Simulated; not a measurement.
# Zr3S2: the effect of Hubbard term

The system is Zr3S2.

```
CELL_PARAMETERS angstrom
2.90254 1.67578 3.48777
-2.90254 1.67578 3.48777
0.00000 -3.35156 3.48777
ATOMIC_POSITIONS crystal
Zr 0.83873 0.50000 0.16127
Zr 0.50000 0.16127 0.83873
Zr 0.16127 0.83873 0.50000
S 0.66502 0.66502 0.66502
S 0.33498 0.33498 0.33498
```

The cell comes from a database or a generator and needn't be the stable form of this composition.

Alike in all runs:

- Program: an electronic-structure code
- Task: projected density of states
- Functional: r2SCAN
- Potentials or basis: built-in PAW
- Cutoff: 500 eV (not typed: the program's choice for these potentials)
- k mesh: 6 × 6 × 6
- Occupations: fermi-dirac, width 0.05 eV
- Spin: no spin polarisation
- Hubbard projectors: ortho-atomic (the default)
- Double counting: fll (the default)

| Hubbard term | pressure (GPa) | largest force (eV/Å) |
| --- | --- | --- |
| none | -0.8 | 0.08 |
| Zr d U = 1 eV | 0.3 | 0.08 |
| Zr d U = 2 eV | 1.4 | 0.12 |
| Zr d U = 3 eV | 2.6 | 0.16 |
| Zr d U = 4 eV | 4.0 | 0.19 |
| Zr d U = 5 eV | ? | ? |

Q: What does the run with Hubbard term Zr d U = 5 eV give?

A: Pressure 5.6 GPa; largest force 0.16 eV/Å.

Worked out: A parabola through the other rows of the pressure, of slope 1.49 GPa per eV there, extrapolates to 5.4 GPa, against the run's 5.6. A parabola through the other rows of the largest force, of slope 0.0557 eV/Å per eV there, extrapolates to 0.25 eV/Å, against the run's 0.16.

Caveats: the PAW data sets come from PBE, with cores solved anew for the run's functional, which leaves a small shift of forces and pressure; the density of states is complete only up to the lowest level of the last band computed; U without spin polarisation on a metal has little footing (some runs).

Time and hardware: 6 timed runs behind this (inputs of 5 atoms) took 34 to 43 s of wall time each (median 37 s), on 2 threads of Arm Neoverse V2. Launch command: `dft run input.yaml --threads 2 --pin off --max-ram 5632MiB --backend cpu --events-out ev --progress --plain --runs-dir out`. The hosts were shared, and the program was a development build.
